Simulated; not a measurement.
# TiRu: response to strain

TiRu is deformed so: equal xy, yz and zx engineering shear strains of -1 %. What stress and forces result, by LAPW, PAW and all-electron datasets made for the crystal?

Method: DFT PBEsol, scalar-relativistic.

### Step 1. The system as given

Symmetry: Pm-3m, No. 221, cubic system. The conventional cell has a = 3.067 Å, b = 3.067 Å, c = 3.067 Å, α = 90.00°, β = 90.00°, γ = 90.00°. Around Ti (site symmetry m-3m) lie 8 Ru at 2.66 Å. Around Ru (site symmetry m-3m) lie 8 Ti at 2.66 Å.

Structure file:

```xyz
2
Lattice="3.0670 0.0000 0.0000 0.0000 3.0670 0.0000 0.0000 0.0000 3.0670" Properties=species:S:1:pos:R:3 pbc="T T T"
Ti    1.5335    1.5335    1.5335
Ru    0.0000    0.0000    0.0000
```

Atoms are numbered in the order of the input: Ti1, Ru2.

### Step 2. The deformed structure

Space group Pm-3m before, R-3m after.

### Step 3. All-electron LAPW

The input, input.yaml:

```yaml
crystal:
  lattice:
    - [3.067, -0.015335, -0.015335]
    - [-0.015335, 3.067, -0.015335]
    - [-0.015335, -0.015335, 3.067]
  atoms:
    - { symbol: Ti, position: [0.5, 0.5, 0.5] }
    - { symbol: Ru, position: [0.0, 0.0, 0.0] }
kpoints:
  mp_grid: { grid: [12, 12, 12] }
  band_path:
    path:
      - [0.0, 0.0, 0.0]
      - [0.5, 0.0, 0.0]
      - [0.5, -0.5, 0.5]
      - [0.4901240068, -0.5098759932, 0.4901240068]
      - [0.4901240068, 0.4901240068, 0.4901240068]
      - [0.0, 0.0, 0.0]
      - [0.5, -0.5, 0.0]
    npoints: 5
scf:
  occupations: { method: fermi_dirac, width: 0.05 }
hamiltonian:
  xc: pbesol
  pseudopotentials: { kind: all_electron, lapw: { basis_error: 0.0005 } }
output:
  forces: true
  stress: true
  eigenvalues: true
```

Command:

```sh
dft run input.yaml --threads 1 --pin off --max-ram 3072MiB --backend cpu --events-out ev --progress --plain --runs-dir out
```

What it wrote (excerpt; [...] marks lines left out):

```text
LAPW: plane waves up to 8.812 Å⁻¹, error target 5.0e-4 eV per atom; small_component_spin mean_spin; Ti in spheres of 1.293 Å, 12 of its electrons in bands, Dirac shells []; Ru in spheres of 1.336 Å, 32 of its electrons in bands, Dirac shells []
[...]
Pseudopotentials: kind: all_electron
Pseudopotential: Ti, LAPW, valence charge 12, Koelling and Harmon's equation, gaussian nucleus
Pseudopotential: Ru, LAPW, valence charge 32, Koelling and Harmon's equation, gaussian nucleus
Functional definition: PBEsol
[...]
Crystal: 2 atoms, lattice volume = 28.848 Å³
Basis set: ecut = 295.8323715937529 eV, 341 PW (Γ), exchange–correlation at level 2
Bands: 27, of which v1, the nominal top of the filled ones, is band 22 counted from 1 (21 counted from 0)
Symmetry: 12 space group operations
Space group: R-3m (ITA 166), of the structure as read, at distance tolerance 3.1e-5 Å
k-points: 189 of 1728
[...]
SCF iter   1: F=—  HF=-146443.417097 eV  |F-HF|=—  |Δ(HF+E_count)|=         —  Δρ=6.91e-2  dr2=1.62e0  ethr=3.69e-3  ⟨swp⟩=2.0  Hψ=31896  notcnv=0
[...]
the basis was enlarged: its passes take 425.8 KiB over the memory plan, 1 of 1 planned eigensolver slots
[...]
SCF iter  11: F=-146442.095111 eV  HF=-146442.095111 eV  |F-HF|=4.07e-9  |Δ(HF+E_count)|=   3.11e-9  Δρ=3.95e-6  dr2=5.75e-9  ethr=2.33e-10  ⟨swp⟩=2.0  Hψ=15333  notcnv=0
[...]
NSCF: frozen V_eff on 31 k-points
SCF converged after 11 iterations
Free energy (F): -146442.095111 eV
[...]
E sigma→0 (E₀):  -146442.093073 eV
Entropy (-TS):   -0.004077 eV (-2.039 meV/atom)
Fermi energy:    20.485113 eV
[...]
--- Forces (eV/Å), atoms counted from 1 ---
  atom   1  Ti     0.00000000     0.00000000    -0.00000000
  atom   2  Ru     0.00000000     0.00000000     0.00000000
[...]
--- Stress (GPa, compression-positive) ---
       -4.573128       0.869539       0.869539
        0.869539      -4.573128       0.869539
        0.869539       0.869539      -4.573128
  P = ⅓ Tr σ = -4.5731 GPa (-45.731 kbar)
--- Band table (eV; the first three rows and the last of 189) ---
[...]
```

Wall time 64 s (1 thread of Arm Neoverse V2, shared host); peak memory 0.72 GiB.

In short: pressure -4.57 GPa; no gap.

### Step 4. PAW with frozen cores

The input, input.yaml:

```yaml
crystal:
  lattice:
    - [3.067, -0.015335, -0.015335]
    - [-0.015335, 3.067, -0.015335]
    - [-0.015335, -0.015335, 3.067]
  atoms:
    - { symbol: Ti, position: [0.5, 0.5, 0.5] }
    - { symbol: Ru, position: [0.0, 0.0, 0.0] }
kpoints:
  mp_grid: { grid: [12, 12, 12] }
scf:
  occupations: { method: fermi_dirac, width: 0.05 }
hamiltonian:
  xc: pbesol
  pseudopotentials: { kind: paw }
output:
  forces: true
  stress: true
  eigenvalues: true
  efg: { contact_densities: true }
```

Command:

```sh
dft run input.yaml --threads 1 --pin off --max-ram 3072MiB --backend cpu --events-out ev --progress --plain --runs-dir out
```

What it wrote (excerpt; [...] marks lines left out):

```text
Ru: output.efg is read without spin–orbit coupling, which moves field gradients at and beside such atoms by some per cent and up to a factor of two; PAW files take it under magnetization.noncollinear and magnetization.spin_orbit
[...]
Pseudopotentials: kind: paw
Pseudopotential: Ti, paw, valence charge 12, recommended cutoff 420 eV (normal)
Pseudopotential: Ru, paw, valence charge 16, recommended cutoff 420 eV (normal)
[... 1 set-up line as earlier in the session ...]
[...]
Crystal: 2 atoms, lattice volume = 28.848 Å³
Basis set: ecut = 420 eV, 575 PW (Γ), exchange–correlation on 48×48×48 points (8 copies of the dense FFT grid, shifted against one another)
Bands: 18, of which v1, the nominal top of the filled ones, is band 14 counted from 1 (13 counted from 0)
[... 2 set-up lines as earlier in the session ...]
k-points: 189 of 1728
[...]
  atom   1  Ti     0.00000000    -0.00000000     0.00000000
  atom   2  Ru    -0.00000000     0.00000000    -0.00000000
[...]
--- Stress (GPa, compression-positive) ---
       -4.539752       0.870232       0.870232
        0.870232      -4.539752       0.870232
        0.870232       0.870232      -4.539752
  P = ⅓ Tr σ = -4.5398 GPa (-45.398 kbar)
--- PAW observables at the nuclei: V_zz in 10²¹ V/m², potentials from the cell's mean, atoms counted from 1 ---
  atom   1  Ti V_zz =    -0.081656   η = 0.0000   by run symmetry: allowed
            electrostatic potential = -2537.617324 V   contact ρ = 56646.476412 e/Å³
  atom   2  Ru V_zz =    +0.805064   η = 0.0000   by run symmetry: allowed
            electrostatic potential = -6800.378676 V   contact ρ = 718382.469481 e/Å³
--- Band table (eV; the first three rows and the last of 189) ---
  k-point 0: bands = ["-53.4433", "-37.7224", "-23.4274", "-23.4069", "-23.4069", "-13.9599", "-13.9574", "-13.9574", "11.9196", "14.1965", "14.1965", "17.5543", "17.7268", "17.7268", "20.6803", "20.6803", "22.3687", "22.3687"]
[...]
```

Run time: 7.9 s. Hardware: 1 thread of Arm Neoverse V2, shared host; peak memory 0.43 GiB.

This run gives: pressure -4.54 GPa; no gap; Vzz Ti1 -0.08 (η = 0.00), Ru2 0.81 (η = 0.00) (10²¹ V/m²).

### Step 5. All-electron PAW on datasets made for the crystal

Changes to input.yaml since step 4:

```diff
@@ -14,3 +14,3 @@
   xc: pbesol
-  pseudopotentials: { kind: paw }
+  pseudopotentials: { kind: all_electron, datasets: crystal }
 output:
```

Command:

```sh
dft run input.yaml --threads 1 --pin off --max-ram 3072MiB --backend cpu --events-out ev --progress --plain --runs-dir out
```

What it wrote (excerpt; [...] marks lines left out):

```text
[...]
band count auto-derived: 13 (N_el = 12.0; filled up to band 6; 10 by the electrons, moments and atoms)
Ru: output.efg is read without spin–orbit coupling, which moves field gradients at and beside such atoms by some per cent and up to a factor of two; PAW files take it under magnetization.noncollinear and magnetization.spin_orbit
[...]
[... 1 set-up line as earlier in the session ...]
Pseudopotential: Ti, paw, valence charge 12, recommended cutoff 320 eV (normal), Koelling and Harmon's equation, gaussian nucleus
Pseudopotential: Ru, paw, valence charge 16, recommended cutoff 320 eV (normal), Koelling and Harmon's equation, gaussian nucleus
[... 1 set-up line as earlier in the session ...]
[...]
Crystal: 2 atoms, lattice volume = 28.848 Å³
Basis set: ecut = 320 eV, 377 PW (Γ), exchange–correlation on 36×36×36 points (8 copies of the dense FFT grid, shifted against one another)
[...]
  atom   1  Ti    -0.00000000    -0.00000000     0.00000000
  atom   2  Ru    -0.00000000    -0.00000000     0.00000000
[...]
--- Stress (GPa, compression-positive) ---
       -4.570954       0.869859       0.869859
        0.869859      -4.570954       0.869859
        0.869859       0.869859      -4.570954
  P = ⅓ Tr σ = -4.5710 GPa (-45.710 kbar)
  It holds what live shells' own plane waves past their cutoff add
--- PAW observables at the nuclei: V_zz in 10²¹ V/m², potentials from the cell's mean, atoms counted from 1 ---
  atom   1  Ti V_zz =    -0.089049   η = 0.0000   by run symmetry: allowed
            electrostatic potential = -2536.113576 V   contact ρ = 56693.423826 e/Å³
  atom   2  Ru V_zz =    +0.812668   η = 0.0000   by run symmetry: allowed
            electrostatic potential = -6798.695033 V   contact ρ = 718410.954543 e/Å³
--- Band table (eV; the first three rows and the last of 189) ---
  k-point 0: bands = ["13.2244", "15.5019", "15.5019", "18.8611", "19.0335", "19.0335", "21.9883", "21.9883", "23.6753", "23.6753", "23.8415"]
[...]
```

Run time: 19 s. Hardware: 1 thread of Arm Neoverse V2, shared host; peak memory 0.63 GiB.

In short: pressure -4.57 GPa; no gap; Vzz Ti1 -0.09 (η = 0.00), Ru2 0.81 (η = 0.00) (10²¹ V/m²).

### Step 6. Side by side

Stress (GPa, compression positive):

```
          method     xx     yy     zz    yz    xz    xy
            LAPW  -4.57  -4.57  -4.57  0.87  0.87  0.87
             PAW  -4.54  -4.54  -4.54  0.87  0.87  0.87
crystal datasets  -4.57  -4.57  -4.57  0.87  0.87  0.87
```

```
          method  pressure (GPa)  Vzz Ti1 (10²¹ V/m²)  Vzz Ru2 (10²¹ V/m²)  SCF cycles, all passes
            LAPW           -4.57                    –                    –                      11
             PAW           -4.54                -0.08                 0.81                       6
crystal datasets           -4.57                -0.09                 0.81                      10
```

### Step 7. Summary of results

```
                                 quantity                                              value
                                 pressure  LAPW -4.57, PAW -4.54, crystal datasets -4.57 GPa
largest shear or deviatoric stress (LAPW)                                           0.87 GPa
```

What this shows: The largest part of the stress beyond the pressure is 0.87 GPa in size; the atoms are carried along and not relaxed. No run of the undeformed cell stands beside it, so the pressure holds what the given cell had before the change. PAW: stress within 0.03 GPa of LAPW. Crystal datasets: stress within 0.01 GPa of LAPW.
